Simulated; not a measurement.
# Ti2SnC: from the listed structure to its properties, part 3 of 3

The task, for Ti2SnC: relax cell and atoms and see whether it has a gap, which orbitals make up the states near it and how charge is shared.

DFT r2SCAN, scalar-relativistic, plane waves, PAW.

### 4 Changing settings: ecutwfc 300 eV, xc_grid 2

Contents of input.yaml:

```yaml
crystal:
  lattice:
    - [3.1655019618, 0.0, 0.0]
    - [-1.5827509809, 2.7414051146, 0.0]
    - [0.0, 0.0, 13.7168531375]
  atoms:
    - { symbol: Ti, position: [0.3333333333, 0.6666666667, 0.0809835413] }
    - { symbol: Ti, position: [0.3333333333, 0.6666666667, 0.4190164587] }
    - { symbol: Ti, position: [0.6666666667, 0.3333333333, 0.5809835413] }
    - { symbol: Ti, position: [0.6666666667, 0.3333333333, 0.9190164587] }
    - { symbol: Sn, position: [0.3333333333, 0.6666666667, 0.75] }
    - { symbol: Sn, position: [0.6666666667, 0.3333333333, 0.25] }
    - { symbol: C, position: [0.0, 0.0, 0.0] }
    - { symbol: C, position: [0.0, 0.0, 0.5] }
basis:
  ecutwfc: "300 eV"
  xc_grid: 2
kpoints:
  mp_grid: { grid: [12, 12, 4] }
hamiltonian:
  xc: r2scan
scf:
  occupations: { method: gaussian, width: 0.1 }
output:
  forces: true
  eigenvalues: true
  stress: true
```

The run is started by

```sh
dft run input.yaml --threads 2 --pin off --max-ram 5120MiB --backend cpu --events-out ev --progress --plain --runs-dir out
```

The log of the run (excerpt; [...] marks lines left out):

```text
Warning: basis.ecutwfc = 300 eV is below the records' recommended 500 eV, and the density's cutoff is lower with it unless basis.ecutrho_ratio is high enough to keep the records' density cutoff: compare with a run at a higher cutoff
Warning: RAYON_NUM_THREADS=2 ignored (pool sized by the plan → 2); use --threads N
[...]
Pseudopotentials: kind: paw
Pseudopotential: Ti, paw, valence charge 12, recommended cutoff 500 eV (meta_gga), Ti.paw
Pseudopotential: Sn, paw, valence charge 14, recommended cutoff 500 eV (meta_gga), Sn.paw
[...]
  atom   2  Ti    -0.00000000     0.00000000    -0.05101084
  atom   3  Ti     0.00000000    -0.00000000     0.05101084
  atom   4  Ti     0.00000000    -0.00000000    -0.05101084
  atom   5  Sn    -0.00000000     0.00000000    -0.00000000
  atom   6  Sn    -0.00000000    -0.00000000     0.00000000
  atom   7  C      0.00000000     0.00000000     0.00000000
  atom   8  C     -0.00000000    -0.00000000     0.00000000
[...]
--- Stress (GPa, compression-positive) ---
        0.622560      -0.000000       0.000000
        0.000000       0.622560      -0.000000
        0.000000      -0.000000      -0.018351
  P = ⅓ Tr σ = 0.4089 GPa (4.089 kbar)
--- Band table (eV; the first three rows and the last of 57) ---
[...]
```

It took 11 s on 2 threads of Arm Neoverse V1, shared host; peak memory 0.48 GiB.

| run | ending | energy change | pressure (GPa) | gap (eV) | force (eV/Å) | cycles | time |
| --- | --- | --- | --- | --- | --- | --- | --- |
| step 3 | converged | 0 | 0.0 | 0.00 | 0.00 | - | 1.8 min |
| variant | converged | +101.5 meV/atom | 0.4 | 0.00 | 0.05 | 8 | 11 s |

Changing the cutoff and numerical grids moves the energy by +101.5 meV/atom, and the pressure goes from 0.0 to 0.4 GPa and the largest force goes from 0.00 to 0.05 eV/Å. The log warns that the cutoff is under what these potentials recommend, so the shift holds truncation error. The variant is not converged in its settings.

### 5 Static run: bands, density of states and charges

Contents of input.yaml:

```yaml
crystal:
  lattice:
    - [3.1655019618, 0.0, 0.0]
    - [-1.5827509809, 2.7414051146, 0.0]
    - [0.0, 0.0, 13.7168531375]
  atoms:
    - { symbol: Ti, position: [0.3333333333, 0.6666666667, 0.0809835413] }
    - { symbol: Ti, position: [0.3333333333, 0.6666666667, 0.4190164587] }
    - { symbol: Ti, position: [0.6666666667, 0.3333333333, 0.5809835413] }
    - { symbol: Ti, position: [0.6666666667, 0.3333333333, 0.9190164587] }
    - { symbol: Sn, position: [0.3333333333, 0.6666666667, 0.75] }
    - { symbol: Sn, position: [0.6666666667, 0.3333333333, 0.25] }
    - { symbol: C, position: [0.0, 0.0, 0.0] }
    - { symbol: C, position: [0.0, 0.0, 0.5] }
basis:
  ecutwfc: 500
kpoints:
  mp_grid: { grid: [12, 12, 4] }
  band_path:
    path:
      - [[0.0, 0.0, 0.0], [0.5, 0.0, 0.0], [0.33333333, 0.33333333, 0.0], [0.0, 0.0, 0.0], [0.0, 0.0, 0.5], [0.5, 0.0, 0.5], [0.33333333, 0.33333333, 0.5], [0.0, 0.0, 0.5]]
      - [[0.5, 0.0, 0.5], [0.5, 0.0, 0.0]]
      - [[0.33333333, 0.33333333, 0.5], [0.33333333, 0.33333333, 0.0]]
    npoints: 14
hamiltonian:
  xc: r2scan
scf:
  occupations: { method: gaussian, width: 0.1 }
  n_extra_bands: 20
output:
  forces: true
  stress: true
  eigenvalues: true
  populations: true
  dos: { projected: true, de: 0.02, nscf_kmesh: { grid: [18, 18, 6] } }
  bader: true
  write_density: true
  write_potential: true
  elf: true
  volumetric_format: npy
```

The run is started by

```sh
dft run input.yaml --threads 2 --pin off --max-ram 5120MiB --backend cpu --events-out ev --progress --plain --runs-dir out
```

The log of the run:

```text
Warning: RAYON_NUM_THREADS=2 ignored (pool sized by the plan → 2); use --threads N
scf.n_extra_bands = 20 over 42 filled bands (N_el = 84.0): the run solves 62 bands
Engine: dft, aarch64-unknown-linux-gnu
Pseudopotentials: kind: paw
Pseudopotential: Ti, paw, valence charge 12, recommended cutoff 500 eV (meta_gga), Ti.paw
Pseudopotential: Sn, paw, valence charge 14, recommended cutoff 500 eV (meta_gga), Sn.paw
Pseudopotential: C, paw, valence charge 4, recommended cutoff 500 eV (meta_gga), C.paw
Functional definition: r2SCAN
  parameter k0 = 0.174
  parameter k1 = 0.065
  parameter a1 = 4.9479
  exchange = r2scan_x(k0 = k0, k1 = k1, a1 = a1)
  correlation = r2scan_c
Crystal: 8 atoms, lattice volume = 119.034 Å³
Basis set: ecut = 500 eV, 3003 PW (Γ), exchange–correlation on 96×96×432 points (64 copies of the dense FFT grid, shifted against one another)
Bands: 62, of which v1, the nominal top of the filled ones, is band 42 counted from 1 (41 counted from 0)
Symmetry: 24 space group operations
Space group: P63/mmc (ITA 194), of the structure as read, at distance tolerance 4.9e-5 Å
k-points: 57 of 576
Non-local potential: Ti, projectors of the file, l = 0: 3, l = 1: 2, l = 2: 3, l = 3: 1
Non-local potential: Sn, projectors of the file, l = 0: 2, l = 1: 2, l = 2: 2, l = 3: 2
Non-local potential: C, projectors of the file, l = 0: 2, l = 1: 2, l = 2: 1
PAW form: soft (Blöchl's): semilocal exchange-correlation on the pseudo side does not see the compensation charge
PAW frozen core: Ti, regenerated for the run's functional (the file was generated under x = pbe(κ = 0.804, μ = 0.2195149727645171), c = pbe(β = 0.06672455060314922))
PAW frozen core: Sn, regenerated for the run's functional (the file was generated under x = pbe(κ = 0.804, μ = 0.2195149727645171), c = pbe(β = 0.06672455060314922))
PAW frozen core: C, regenerated for the run's functional (the file was generated under x = pbe(κ = 0.804, μ = 0.2195149727645171), c = pbe(β = 0.06672455060314922))
PAW one-centre angular grid: Ti, 590 points (default); XC on 160 Gauss nodes
PAW one-centre angular grid: Sn, 590 points (default); XC on 249 of its mesh's 2787 points in the sphere
PAW one-centre angular grid: C, 302 points (default); XC on 239 of its mesh's 2573 points in the sphere
Initial density: superposition of atomic densities (neutral atoms: chi_scale 0, normalization atom), corrected by the library's trained network
Initial wavefunctions: pseudopotential atomic-orbital guess
Functional: x = r2scan, c = r2scan; τ floored in thin density (d = 2e-4 eV/Å³)
SCF iter   1: F=—  HF=-22604.418090 eV  |F-HF|=—  |Δ(HF+E_count)|=         —  Δρ=1.34e-2  dr2=2.39e-1  dr2_τ=3.09e-1  ethr=1.77e-3  ⟨swp⟩=5.7  Hψ=14851  notcnv=0  defer=74
preconditioner: auto → Kerker (q_TF=auto, 2.574 Å⁻¹)  [metal: Δε(μ)=0.016 eV  Ē_g=14.728 eV  σ=0.100 eV  W_gap=0.09  n_scr=40 (ndim 8)  ℏωp=24.5 eV  f_vac=0.000  D(μ)=4.13/eV (n_scr^D=40)]
SCF iter   2: F=—  HF=-22604.555545 eV  |F-HF|=—  |Δ(HF+E_count)|=   1.37e-1  Δρ=3.81e-3  dr2=9.93e-3  dr2_τ=4.08e-3  ethr=2.84e-4  ⟨swp⟩=2.0  Hψ=6287  notcnv=0  defer=765
SCF iter   3: F=—  HF=-22604.558666 eV  |F-HF|=—  |Δ(HF+E_count)|=   3.12e-3  Δρ=2.19e-3  dr2=3.13e-3  dr2_τ=2.87e-4  ethr=1.18e-5  ⟨swp⟩=2.1  Hψ=3413  notcnv=0  defer=765
SCF iter   4: F=—  HF=-22604.560326 eV  |F-HF|=—  |Δ(HF+E_count)|=   1.66e-3  Δρ=3.19e-4  dr2=1.41e-4  dr2_τ=5.41e-6  ethr=3.72e-6  ⟨swp⟩=3.0  Hψ=5221  notcnv=0  defer=765
SCF iter   5: F=—  HF=-22604.560375 eV  |F-HF|=—  |Δ(HF+E_count)|=   4.92e-5  Δρ=7.47e-5  dr2=6.13e-6  dr2_τ=7.14e-7  ethr=1.68e-7  ⟨swp⟩=2.0  Hψ=3673  notcnv=0  defer=765
SCF iter   6: F=—  HF=-22604.560357 eV  |F-HF|=—  |Δ(HF+E_count)|=   1.74e-5  Δρ=2.44e-5  dr2=6.42e-7  dr2_τ=2.54e-8  ethr=7.30e-9  ⟨swp⟩=2.0  Hψ=3668  notcnv=0  defer=765
SCF iter   7: F=-22604.560358 eV  HF=-22604.560358 eV  |F-HF|=1.33e-8  |Δ(HF+E_count)|=   2.64e-7  Δρ=6.68e-6  dr2=6.65e-8  dr2_τ=2.59e-9  ethr=1.19e-10  ⟨swp⟩=13.4  Hψ=23271  notcnv=0
SCF 1 converged in 7 iterations: F = -22604.560358 eV  dr2 = 6.65e-8
NSCF: frozen V_eff on 129 k-points
NSCF: frozen V_eff on 148 k-points
SCF converged after 7 iterations
Free energy (F): -22604.560358 eV
Harris-Foulkes:  -22604.560358 eV  (|F-HF|=1.33e-8)
Internal energy: -22604.539337 eV  (E = F + TS)
E sigma→0 (E₀):  -22604.549847 eV
Entropy (-TS):   -0.021020 eV (-2.628 meV/atom)
Fermi energy:    14.488706 eV
--- Per-component energies (eV) ---
  E_band       = -685.865385
  E_kinetic    = 1649.476871
  E_local      = -4662.764403  (includes V_loc(G=0)·N_el)
  E_nonlocal   = 13.209959
  E_hartree    = 2300.543741
  E_xc         = -1222.012497
  E_vxc        = -880.103658  (∫ρ·V_xc dr)
  E_paw        = -12748.367063  (= ΣΔE_a)
  E_vpaw       = -1463.711136  (= ΣTr[D̂ρ^β])
  E_aug_tail   = 0.000378  (compensation charges beyond the density's cutoff)
  E_vtau       = 56.954269  (kinetic-family band-sum trace: ∫τ·v_τ [+ j·A + Jᵃ·Aᵃ] dr)
  E_ewald      = -7935.033586
  E_core_change = 0.407264  (= ΣΔE_core)
  E_smearing   = -0.021020  (= −TS)
  E_closure    = 0.000000  (closes the sum)
  Σ components = -22604.560358   (vs F -22604.560358, Δ=0.00e0)
--- Forces (eV/Å), atoms counted from 1 ---
  atom   1  Ti     0.00000000     0.00000000    -0.00244327
  atom   2  Ti    -0.00000000     0.00000000     0.00244327
  atom   3  Ti    -0.00000000    -0.00000000    -0.00244327
  atom   4  Ti    -0.00000000    -0.00000000     0.00244327
  atom   5  Sn     0.00000000     0.00000000    -0.00000000
  atom   6  Sn     0.00000000    -0.00000000     0.00000000
  atom   7  C      0.00000000    -0.00000000     0.00000000
  atom   8  C      0.00000000     0.00000000     0.00000000
  max |Σ_I F_I| component: 1.02e-16 eV/Å
--- Stress (GPa, compression-positive) ---
        0.025932       0.000000       0.000000
        0.000000       0.025932      -0.000000
        0.000000       0.000000      -0.002554
  P = ⅓ Tr σ = 0.0164 GPa (0.164 kbar)
--- Band table (eV; the first three rows and the last of 57) ---
  k-point 0: bands = ["-44.9995", "-44.9994", "-44.9236", "-44.9235", "-20.4722", "-20.4689", "-20.0953", "-20.0916", "-20.0441", "-20.0441", "-20.0441", "-20.0441", "-19.9835", "-19.9835", "-19.9835", "-19.9835", "-7.9120", "-7.9120", "-7.9120", "-7.9120", "-7.8067", "-7.8064", "-7.6587", "-7.6587", "-7.6587", "-7.6587", "1.8353", "2.2235", "2.9510", "3.6217", "8.0745", "9.4056", "10.2965", "11.3896", "11.3896", "11.4129", "11.4129", "11.7166", "14.8755", "14.8755", "14.8779", "14.8857", "14.8857", "15.0810", "15.7269", "15.7269", "15.8642", "15.8642", "16.7545", "16.7545", "16.7735", "16.7735", "18.0201", "18.4144", "18.8910", "20.1341", "20.1341", "20.5285", "20.5285", "20.6909", "22.0403", "23.5217"]
  k-point 1: bands = ["-44.9995", "-44.9995", "-44.9236", "-44.9235", "-20.4718", "-20.4694", "-20.0947", "-20.0921", "-20.0441", "-20.0441", "-20.0441", "-20.0441", "-19.9835", "-19.9835", "-19.9835", "-19.9835", "-7.9120", "-7.9120", "-7.9120", "-7.9120", "-7.8067", "-7.8064", "-7.6587", "-7.6587", "-7.6587", "-7.6587", "1.8748", "2.1359", "3.0759", "3.5361", "8.2126", "9.0759", "10.6371", "11.3930", "11.3930", "11.4095", "11.4095", "11.5629", "14.8770", "14.8770", "14.8843", "14.8843", "14.9141", "15.0565", "15.7462", "15.7462", "15.8432", "15.8432", "16.7574", "16.7574", "16.7708", "16.7708", "18.0472", "18.2835", "19.1607", "20.1884", "20.1884", "20.3152", "20.4665", "20.4665", "22.4477", "23.5830"]
  k-point 2: bands = ["-44.9995", "-44.9995", "-44.9236", "-44.9236", "-20.4706", "-20.4706", "-20.0934", "-20.0934", "-20.0441", "-20.0441", "-20.0441", "-20.0441", "-19.9835", "-19.9835", "-19.9835", "-19.9835", "-7.9120", "-7.9120", "-7.9120", "-7.9120", "-7.8065", "-7.8065", "-7.6587", "-7.6587", "-7.6587", "-7.6587", "1.9856", "1.9856", "3.3214", "3.3214", "8.5830", "8.5830", "11.1590", "11.1590", "11.4012", "11.4012", "11.4012", "11.4012", "14.8808", "14.8808", "14.8808", "14.8808", "14.9911", "14.9911", "15.7938", "15.7938", "15.7938", "15.7938", "16.7642", "16.7642", "16.7642", "16.7642", "18.1330", "18.1330", "19.6970", "19.6970", "20.3237", "20.3237", "20.3237", "20.3237", "23.1532", "23.1532"]
  k-point 56: bands = ["-44.9247", "-44.9247", "-44.9247", "-44.9247", "-20.3390", "-20.3390", "-20.3389", "-20.3389", "-20.3058", "-20.3058", "-20.1270", "-20.1270", "-20.0814", "-20.0814", "-20.0811", "-20.0811", "-7.8021", "-7.8021", "-7.7908", "-7.7908", "-7.7652", "-7.7652", "-7.7628", "-7.7628", "-7.6219", "-7.6219", "3.6650", "3.6650", "8.7182", "8.7182", "10.0064", "10.0064", "10.2265", "10.2265", "10.6582", "10.6582", "11.3437", "11.3437", "11.7466", "11.7466", "12.4165", "12.4165", "14.4068", "14.4068", "15.1983", "15.1983", "16.3504", "16.3504", "16.3533", "16.3533", "16.6697", "16.6697", "17.4330", "17.4330", "18.2700", "18.2700", "18.6115", "18.6115", "19.4440", "19.4440", "20.2224", "20.2224"]
--- Löwdin populations: 8 sites ---
  site symbol       q [e]
     0     Ti     11.2949
     1     Ti     11.2949
     2     Ti     11.2949
     3     Ti     11.2949
     4     Sn     14.3392
     5     Sn     14.3392
     6      C      4.8794
     7      C      4.8794
  spilling = 0.004561 (of n_electrons = 84.000000)
--- Bader charges: 8 sites ---
  site symbol  charge [e]  shift [e]
     0     Ti      1.4959     0.0007
     1     Ti      1.4958     0.0007
     2     Ti      1.4958     0.0007
     3     Ti      1.4958     0.0007
     4     Sn     -0.8834     0.0021
     5     Sn     -0.8834     0.0021
     6      C     -2.1082     0.0007
     7      C     -2.1082     0.0007
  estimated error of the sums over rays = 6.9e-4 e
```

It took 1.9 min on 2 threads of Arm Neoverse V1, shared host; peak memory 1.2 GiB.

Site by site:

| atom | Löwdin electrons | Bader charge (e) | Bader volume (Å³) |
| --- | --- | --- | --- |
| Ti1 | 11.29 | +1.50 | 9.9 |
| Ti2 | 11.29 | +1.50 | 9.9 |
| Ti3 | 11.29 | +1.50 | 9.9 |
| Ti4 | 11.29 | +1.50 | 9.9 |
| Sn5 | 14.34 | -0.88 | 25.9 |
| Sn6 | 14.34 | -0.88 | 25.9 |
| C7 | 4.88 | -2.11 | 13.9 |
| C8 | 4.88 | -2.11 | 13.9 |

The Löwdin counts miss 0.38 of the 84 electrons, which the atomic orbitals do not span, so they are no charges.

bands.tsv at the labelled points (eV, zero at the Fermi level; the bands nearest the Fermi level):

```
point  band 39  band 40  band 41  band 42  band 43  band 44  band 45  band 46
    Γ     0.39     0.39     0.39     0.40     0.40     0.59     1.24     1.24
    M    -2.34    -2.22    -1.63    -1.60     1.15     1.26     1.57     1.96
    K    -3.14    -2.35    -2.08    -2.08    -0.65     0.70     0.82     0.82
    Γ     0.39     0.39     0.39     0.40     0.40     0.59     1.24     1.24
    A     0.39     0.39     0.39     0.39     0.50     0.50     1.30     1.30
    L    -2.28    -2.28    -1.61    -1.61     1.36     1.36     1.50     1.50
    H    -2.74    -2.74    -2.07    -2.07    -0.08    -0.08     0.71     0.71
    A     0.39     0.39     0.39     0.39     0.50     0.50     1.30     1.30
    L    -2.28    -2.28    -1.61    -1.61     1.36     1.36     1.50     1.50
    M    -2.34    -2.22    -1.63    -1.60     1.15     1.26     1.57     1.96
    H    -2.74    -2.74    -2.07    -2.07    -0.08    -0.08     0.71     0.71
    K    -3.14    -2.35    -2.08    -2.08    -0.65     0.70     0.82     0.82
```

States per cell in windows of 1 eV, from dos.tsv and pdos.tsv (zero at the Fermi level):

```
from  to  total  Ti 3d  Sn 5p  C 2p
  -8  -7   0.83   0.08   0.19  0.01
  -7  -6   0.78   0.10   0.11  0.03
  -6  -5   1.97   0.48   0.37  0.64
  -5  -4   3.91   1.02   0.72  1.52
  -4  -3   7.50   2.79   0.72  3.52
  -3  -2   5.04   1.92   2.05  0.71
  -2  -1   2.88   2.16   0.49  0.05
  -1   0   2.60   2.12   0.28  0.06
   0   1   5.32   4.47   0.43  0.14
   1   2   6.95   5.89   0.46  0.16
   2   3   9.43   7.91   0.70  0.26
   3   4   5.47   3.31   0.68  0.67
```

The solved bands begin to run out at 4.8 eV, so nothing above is shown.

A further 58 or so states lie below the table's range.

Density in a lattice plane of the grid's cell (edges 3.17 and 13.72 Å, at 0.333 of the third edge), which holds Ti and Sn.

Ten even steps from '0' (0.14 e/Å³) to '9' (14.84 e/Å³):
```
000141
000252
000000
000000
000000
000000
000000
000252
000141
000000
000000
000000
000000
000010
000293
000010
000000
000000
000000
000000
```
Columns run along the first of these edges and rows up along the second, over one cell in 6 and 20 even steps from the bottom left corner. Atoms in the plane (fractional): Ti at (0.67, 0.58), Ti at (0.67, 0.92), Sn at (0.67, 0.25).

ELF in the same plane.

Values, 12 rows by 6 columns:
```
0.10 0.30 0.13 0.64 0.05 0.60
0.42 0.52 0.42 0.16 0.09 0.16
0.28 0.28 0.28 0.38 0.41 0.38
0.44 0.53 0.43 0.15 0.07 0.15
0.10 0.30 0.13 0.64 0.05 0.60
0.60 0.70 0.59 0.19 0.10 0.21
0.10 0.20 0.12 0.18 0.34 0.19
0.44 0.23 0.43 0.54 0.48 0.54
0.28 0.34 0.28 0.09 0.00 0.10
0.42 0.23 0.42 0.53 0.49 0.53
0.10 0.20 0.13 0.18 0.33 0.19
0.61 0.71 0.61 0.18 0.08 0.20
```
Columns run along the first of these edges and rows up along the second, over one cell in 6 and 12 even steps from the bottom left corner. Atoms in the plane (fractional): Ti at (0.67, 0.58), Ti at (0.67, 0.92), Sn at (0.67, 0.25).

Both are smooth fields of the valence electrons: close to the nuclei they are not physical.

Outside the cores ELF peaks at 0.80 in the shell around C, 0.7 Å from C; 0.68 beside Sn, off the lines to its neighbours, 1.4 Å from Sn.

### 6 Results

The summary covers parts 1 to 3. Changes of volume or cell count from the first structure of part 1.

| quantity | value |
| --- | --- |
| relaxed cell | a = 3.166 Å, b = 3.166 Å, c = 13.717 Å, α = 90.00°, β = 90.00°, γ = 120.00° |
| space group (0.01 Å) | P6_3/mmc (No. 194) |
| volume | 14.88 Å³/atom |
| formation energy (elements from runs with the same settings, not shown) | -0.81 eV/atom |
| gap | none (metal) |
| states at the Fermi level | 3.37 per eV per cell |
| Bader charges | Ti +1.50, Sn -0.88, C -2.11 e |
| step 4, run with ecutwfc 300 eV, xc_grid 2 (against step 3) | +101.5 meV/atom; the pressure goes from 0.0 to 0.4 GPa; the largest force goes from 0.00 to 0.05 eV/Å |

The volume hardly moved (-0.1 %). There is no gap at this level. Of the projected weight within 0.25 eV of the Fermi level, the largest part is Ti 3d (84 %). Bader charges reach 2.1 e, so charge transfer in this metal is strong.
